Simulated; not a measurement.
# HfTaN2 (R-3m): further runs

The runs below take HfTaN2 through band structure, with r2SCAN+U.

Program: an electronic-structure code. These are calculated values, not measurements. Logs are shortened: lines on timing, memory, paths and dates and some standing lists are left out, and cuts for length are marked.

## Step 1: Starting point

Symmetry: R-3m, No. 166, trigonal system. The conventional cell has a = 3.173 Å, b = 3.173 Å, c = 15.403 Å, α = 90.00°, β = 90.00°, γ = 120.00°. Ta (site symmetry -3m) is surrounded by 6 N at 2.24 Å. Hf (site symmetry -3m) has 6 N at 2.23 Å as nearest neighbours. N (site symmetry 3m) is surrounded by 3 Hf at 2.23 Å and 3 Ta at 2.24 Å.

The cell comes from a database or a generator and needn't be the stable form of this composition.

## Step 2: Band structure, r2SCAN+U

The input, input.yaml:

```yaml
crystal:
  lattice:
    - [1.5863159867, 0.915859962, 5.1343890851]
    - [-1.5863159867, 0.915859962, 5.1343890851]
    - [0.0, -1.8317199239, 5.1343890851]
  atoms:
    - { symbol: Ta, position: [0.5, 0.5, 0.5] }
    - { symbol: Hf, position: [0.0, 0.0, 0.0] }
    - { symbol: "N", position: [0.749702, 0.749702, 0.749702] }
    - { symbol: "N", position: [0.250298, 0.250298, 0.250298] }
hamiltonian:
  xc: r2scan
  pseudopotentials: { kind: paw }
  hubbard:
    sites:
      - { species: Hf, l: d, u_eff: 5.0 }
      - { species: Ta, l: d, u_eff: 5.0 }
kpoints:
  mp_grid: { grid: [10, 10, 10] }
  band_path:
    path:
      - [[0.0, 0.0, 0.0], [0.5, 0.0, 0.0], [0.5, 0.1878790436, -0.1878790436]]
      - [[0.8121209564, 0.5, 0.1878790436], [0.5, 0.5, 0.5], [0.0, 0.0, 0.0], [0.3439395218, 0.0, -0.3439395218]]
      - [[0.6560604782, 0.3439395218, 0.0], [0.5, 0.5, 0.0], [0.6560604782, 0.6560604782, 0.1878790436], [0.5, 0.5, 0.5]]
      - [[0.5, 0.0, 0.0], [0.8121209564, 0.3439395218, 0.3439395218]]
    npoints: 14
scf:
  occupations: { method: fermi_dirac, width: 0.05 }
  n_extra_bands: 10
output:
  forces: true
  stress: true
  eigenvalues: true
  fatbands: false
```

Potentials or basis: built-in PAW.

Run with:

```sh
$ dft run input.yaml --threads 2 --pin off --max-ram 5632MiB --backend cpu --events-out ev --progress --plain --runs-dir out
```

What it wrote:

```text
Warning: RAYON_NUM_THREADS=2 ignored (pool sized by the plan → 2); use --threads N
basis.fft_grid_basis auto: the FFT boxes are laid along the combinations [[1, 0, -1], [0, 1, -1], [0, 0, 1]] of the cell's own vectors, 3.173, 3.173 and 5.451 Å long. The dense box has 24×24×40 points. Along the cell's own vectors, as sized, it would have 40×40×40, 2.78 times as many. Of the 12 symmetry operations that the crystal satisfies within crystal.symmetry.tolerance (time reversal apart; of a slab, those that keep its plane) the dense box along the cell's own vectors carries 12, and the one as laid loses 8 of those. basis.fft_grid_basis: typed keeps the cell's own vectors: state it where this run's energies or levels are differenced outside the engine with another run's, or held beside a run that keeps those vectors.
Ta: projections on atomic orbitals take those of the free atom [Kr 4d10 4f14] 5s2 5p6 5d3 6s2, of charge +0.00 (hamiltonian.pseudopotentials.projection_atoms); the dataset's partial waves leave at most 6.0e-5 of an orbital's norm unspanned inside its sphere
Hf: projections on atomic orbitals take those of the free atom [Kr 4d10] 4f14 5s2 5p6 5d2 6s2, of charge +0.00 (hamiltonian.pseudopotentials.projection_atoms); the dataset's partial waves leave at most 4.9e-5 of an orbital's norm unspanned inside its sphere
N: projections on atomic orbitals take those of the free atom [He] 2s2 2p3, of charge +0.00 (hamiltonian.pseudopotentials.projection_atoms); the dataset's partial waves leave at most 9.3e-9 of an orbital's norm unspanned inside its sphere
scf.n_extra_bands = 10 over 25 filled bands (N_el = 49.0): the run solves 35 bands
Engine: dft, aarch64-unknown-linux-gnu
Pseudopotentials: kind: paw
Pseudopotential: Ta, paw, valence charge 13, recommended cutoff 500 eV (meta_gga), Ta.paw
Pseudopotential: Hf, paw, valence charge 26, recommended cutoff 500 eV (meta_gga), Hf.paw
Pseudopotential: N, paw, valence charge 5, recommended cutoff 500 eV (meta_gga), N.paw
Functional definition: r2SCAN
  parameter k0 = 0.174
  parameter k1 = 0.065
  parameter a1 = 4.9479
  exchange = r2scan_x(k0 = k0, k1 = k1, a1 = a1)
  correlation = r2scan_c
Crystal: 4 atoms, lattice volume = 44.757 Å³
Basis set: ecut = 500 eV, 1111 PW (Γ), FFT grids on a1−a3, a2−a3, a3, exchange–correlation on 96×96×160 points (64 copies of the dense FFT grid, shifted against one another)
Bands: 35, of which v1, the nominal top of the filled ones, is band 25 counted from 1 (24 counted from 0)
Symmetry: 12 space group operations
Space group: R-3m (ITA 166), of the structure as read, at distance tolerance 3.6e-5 Å
k-points: 116 of 1000
Non-local potential: Ta, projectors of the file, l = 0: 3, l = 1: 2, l = 2: 2, l = 3: 1
Non-local potential: Hf, projectors of the file, l = 0: 3, l = 1: 2, l = 2: 2, l = 3: 3
Non-local potential: N, projectors of the file, l = 0: 2, l = 1: 2, l = 2: 1
PAW form: soft (Blöchl's): semilocal exchange-correlation on the pseudo side does not see the compensation charge
PAW frozen core: Ta, regenerated for the run's functional (the file was generated under x = pbe(κ = 0.804, μ = 0.2195149727645171), c = pbe(β = 0.06672455060314922))
PAW frozen core: Hf, regenerated for the run's functional (the file was generated under x = pbe(κ = 0.804, μ = 0.2195149727645171), c = pbe(β = 0.06672455060314922))
PAW frozen core: N, regenerated for the run's functional (the file was generated under x = pbe(κ = 0.804, μ = 0.2195149727645171), c = pbe(β = 0.06672455060314922))
PAW one-centre angular grid: Ta, 590 points (default); XC on 160 Gauss nodes
PAW one-centre angular grid: Hf, 974 points (default); XC on 160 Gauss nodes
PAW one-centre angular grid: N, 302 points (default); XC on 160 Gauss nodes
Initial density: superposition of atomic densities (chi_scale 0.1, normalization cell, long waves of neutral atoms under a Hubbard term (reshape's long-wave potential 0.04 eV rms, cloud 2.46 Å wide))
Initial wavefunctions: pseudopotential atomic-orbital guess
Functional: x = r2scan, c = r2scan; τ floored in thin density (d = 2e-4 eV/Å³)
SCF iter   1: F=—  HF=-26442.160839 eV  |F-HF|=—  |Δ(HF+E_count)|=         —  Δρ=7.98e-2  dr2=5.65e0  dr2_τ=6.44e-1  ethr=3.10e-3  ⟨swp⟩=6.0  Hψ=16843  notcnv=0  defer=42
preconditioner: auto → Kerker (q_TF=auto, 2.770 Å⁻¹)  [metal: Δε(μ)=0.013 eV  Ē_g=22.766 eV  σ=0.050 eV  W_gap=0.06  n_scr=16 (ndim 8)  ℏωp=37.2 eV  f_vac=0.000  D(μ)=1.35/eV (n_scr^D=8)]
SCF iter   2: F=—  HF=-26441.803677 eV  |F-HF|=—  |Δ(HF+E_count)|=   3.57e-1  Δρ=3.94e-2  dr2=9.78e-1  dr2_τ=1.08e-1  ethr=3.10e-3  ⟨swp⟩=2.0  Hψ=7851  notcnv=0  defer=259
SCF iter   3: F=—  HF=-26441.989373 eV  |F-HF|=—  |Δ(HF+E_count)|=   1.86e-1  Δρ=1.83e-2  dr2=7.68e-2  dr2_τ=8.74e-3  ethr=2.00e-3  ⟨swp⟩=2.1  Hψ=6766  notcnv=0  defer=263
SCF iter   4: F=—  HF=-26442.052393 eV  |F-HF|=—  |Δ(HF+E_count)|=   6.30e-2  Δρ=1.14e-2  dr2=7.24e-2  dr2_τ=4.43e-3  ethr=1.57e-4  ⟨swp⟩=2.0  Hψ=8321  notcnv=0  defer=273
SCF iter   5: F=—  HF=-26442.063041 eV  |F-HF|=—  |Δ(HF+E_count)|=   1.06e-2  Δρ=4.87e-3  dr2=1.62e-2  dr2_τ=1.28e-3  ethr=1.48e-4  ⟨swp⟩=2.0  Hψ=6483  notcnv=0  defer=273
SCF iter   6: F=—  HF=-26442.064843 eV  |F-HF|=—  |Δ(HF+E_count)|=   1.80e-3  Δρ=1.21e-3  dr2=5.72e-4  dr2_τ=1.91e-4  ethr=3.31e-5  ⟨swp⟩=2.0  Hψ=6473  notcnv=0  defer=273
SCF iter   7: F=—  HF=-26442.065489 eV  |F-HF|=—  |Δ(HF+E_count)|=   6.46e-4  Δρ=4.62e-4  dr2=1.15e-4  dr2_τ=8.35e-6  ethr=1.17e-6  ⟨swp⟩=2.0  Hψ=6538  notcnv=0  defer=273
SCF iter   8: F=—  HF=-26442.065544 eV  |F-HF|=—  |Δ(HF+E_count)|=   5.48e-5  Δρ=1.34e-4  dr2=1.12e-5  dr2_τ=1.41e-6  ethr=2.36e-7  ⟨swp⟩=2.0  Hψ=5704  notcnv=0  defer=273
SCF iter   9: F=—  HF=-26442.065554 eV  |F-HF|=—  |Δ(HF+E_count)|=   1.04e-5  Δρ=4.69e-5  dr2=8.58e-7  dr2_τ=1.52e-8  ethr=2.28e-8  ⟨swp⟩=2.0  Hψ=6632  notcnv=0  defer=273
SCF iter  10: F=-26442.065556 eV  HF=-26442.065556 eV  |F-HF|=4.48e-8  |Δ(HF+E_count)|=   1.56e-6  Δρ=1.03e-5  dr2=3.62e-8  dr2_τ=3.90e-9  ethr=2.04e-10  ⟨swp⟩=9.0  Hψ=19985  notcnv=0
SCF 1 converged in 10 iterations: F = -26442.065556 eV  dr2 = 3.62e-8
NSCF: frozen V_eff on 130 k-points
SCF converged after 10 iterations
Free energy (F): -26442.065556 eV
Harris-Foulkes:  -26442.065556 eV  (|F-HF|=4.48e-8)
Internal energy: -26442.054344 eV  (E = F + TS)
E sigma→0 (E₀):  -26442.059950 eV
Entropy (-TS):   -0.011212 eV (-2.803 meV/atom)
Fermi energy:    23.159109 eV
--- Per-component energies (eV) ---
  E_band       = 74.221133
  E_kinetic    = 1060.236503
  E_local      = -5985.760901  (includes V_loc(G=0)·N_el)
  E_nonlocal   = -1143.086214
  E_hartree    = 2765.001787
  E_xc         = -610.716036
  E_vxc        = -688.807073  (∫ρ·V_xc dr)
  E_hubbard    = 10.500842  (on-site DFT+U / exact-exchange correction)
  E_vhub       = 4.988978  (the Hubbard potential's part of the band-sum identity)
  E_paw        = -15633.133478  (= ΣΔE_a)
  E_vpaw       = 1261.617826  (= ΣTr[D̂ρ^β])
  E_aug_tail   = 0.000102  (compensation charges beyond the density's cutoff)
  E_vtau       = 35.033920  (kinetic-family band-sum trace: ∫τ·v_τ [+ j·A + Jᵃ·Aᵃ] dr)
  E_ewald      = -6904.603060
  E_core_change = -0.493888  (= ΣΔE_core)
  E_smearing   = -0.011212  (= −TS)
  E_closure    = 0.000000  (closes the sum)
  Σ components = -26442.065556   (vs F -26442.065556, Δ=0.00e0)
--- Forces (eV/Å), atoms counted from 1 ---
  atom   1  Ta    -0.00000000     0.00000000    -0.00000000
  atom   2  Hf     0.00000000    -0.00000000     0.00000000
  atom   3  N      0.00000000    -0.00000000    -0.53376124
  atom   4  N      0.00000000     0.00000000     0.53376124
  max |Σ_I F_I| component: 1.11e-16 eV/Å
--- Stress (GPa, compression-positive) ---
        4.039226       0.000000       0.000000
        0.000000       4.039226      -0.000000
        0.000000      -0.000000       3.985076
  P = ⅓ Tr σ = 4.0212 GPa (40.212 kbar)
--- Band table (eV; the first three rows and the last of 116) ---
  k-point 0: bands = ["-48.3256", "-42.8437", "-14.3587", "-14.0430", "-14.0430", "-11.0137", "-10.6028", "-10.6028", "3.7011", "6.4087", "8.7782", "8.7782", "8.7855", "8.8280", "8.8280", "8.8734", "8.8942", "13.1073", "16.0666", "16.0666", "19.3010", "19.3010", "19.3464", "21.9094", "21.9094", "21.9778", "24.6321", "24.8903", "24.8903", "26.0830", "26.3685", "26.3685", "27.0160", "31.9349", "31.9349"]
  k-point 1: bands = ["-48.3232", "-42.8420", "-14.3387", "-14.0946", "-14.0541", "-11.0019", "-10.6775", "-10.6180", "3.9086", "6.3440", "8.7790", "8.7823", "8.7898", "8.8231", "8.8270", "8.8662", "8.8837", "13.3899", "16.1518", "16.1696", "18.2485", "18.9333", "18.9433", "21.7826", "22.4360", "22.4625", "25.0101", "25.1508", "25.5151", "25.8658", "26.1386", "26.2883", "28.2599", "31.4173", "31.8386"]
  k-point 2: bands = ["-48.3163", "-42.8335", "-14.2918", "-14.2270", "-14.0830", "-10.9742", "-10.8692", "-10.6582", "4.4574", "6.1787", "8.7859", "8.7928", "8.8011", "8.8111", "8.8242", "8.8487", "8.8658", "14.0712", "16.3248", "16.4269", "16.5762", "18.1477", "18.3160", "21.4830", "23.4518", "23.5232", "24.6297", "25.6294", "25.8247", "25.9358", "26.3070", "28.4219", "29.1059", "31.4577", "31.5604"]
  k-point 115: bands = ["-48.3360", "-42.8379", "-14.3128", "-14.0417", "-14.0417", "-11.0958", "-10.6035", "-10.6035", "4.9412", "4.9729", "8.7719", "8.7747", "8.7747", "8.7877", "8.8264", "8.8264", "8.8734", "15.5492", "15.9013", "17.2692", "17.2692", "17.2938", "17.2938", "22.3334", "22.9573", "22.9573", "23.7736", "24.6870", "24.6870", "27.6023", "27.8221", "27.8981", "27.8981", "28.7206", "28.7206"]
Occupation matrices written to <dir>
```

Wall time 23 s (2 threads of Arm Neoverse V1, shared host); peak memory 0.72 GiB.

Results:

* Free energy: -26442.0656 eV
* Pressure: 4.0 GPa
* Largest force: 0.534 eV/Å
* Band gap on the k mesh: none (metal or under the smearing width)

Forces on the atoms (eV/Å):
```
Ta   0.000  0.000  0.000
Hf   0.000  0.000  0.000
N    0.000  0.000 -0.534
N    0.000  0.000  0.534
```

Levels at the corners of the path, in eV from the Fermi level:
| point | band 21 | band 22 | band 23 | band 24 | band 25 | band 26 | band 27 | band 28 |
| --- | --- | --- | --- | --- | --- | --- | --- | --- |
| Γ | -3.86 | -3.86 | -3.81 | -1.25 | -1.25 | -1.18 | 1.47 | 1.73 |
| L | -6.70 | -6.02 | -6.00 | -1.88 | -0.51 | 2.48 | 2.62 | 4.17 |
| B1 | -6.61 | -6.27 | -6.23 | -0.49 | -0.33 | 1.49 | 3.01 | 3.80 |
| B | -6.61 | -6.27 | -6.23 | -0.49 | -0.33 | 1.49 | 3.01 | 3.80 |
| Z | -5.89 | -5.87 | -5.87 | -0.83 | -0.20 | -0.20 | 0.61 | 1.53 |
| Γ | -3.86 | -3.86 | -3.81 | -1.25 | -1.25 | -1.18 | 1.47 | 1.73 |
| X | -6.58 | -6.42 | -6.18 | -0.59 | 0.64 | 0.69 | 3.06 | 3.43 |
| Q | -6.58 | -6.42 | -6.18 | -0.59 | 0.64 | 0.69 | 3.06 | 3.43 |
| F | -6.74 | -4.70 | -4.65 | -4.53 | 2.29 | 2.41 | 3.06 | 3.77 |
| P1 | -6.95 | -5.23 | -4.83 | -3.90 | 2.06 | 2.37 | 2.39 | 3.86 |
| Z | -5.89 | -5.87 | -5.87 | -0.83 | -0.20 | -0.20 | 0.61 | 1.53 |
| L | -6.70 | -6.02 | -6.00 | -1.88 | -0.51 | 2.48 | 2.62 | 4.17 |
| P | -6.95 | -5.23 | -4.83 | -3.90 | 2.06 | 2.37 | 2.39 | 3.86 |

Eigenvalues of the final occupation matrices:
```tsv
site	spin	trace	eigenvalues
site 1	1	1.89	0.26 0.26 0.44 0.44 0.47
site 2	1	1.32	0.26 0.26 0.26 0.27 0.27
```

Caveat: spin-orbit coupling is left out, which moves the levels of the heavy elements; U without spin polarisation on a metal has little footing; the PAW data sets come from PBE, with cores solved anew for the run's functional, which leaves a small shift of forces and pressure.

[end of part 1 of 3]
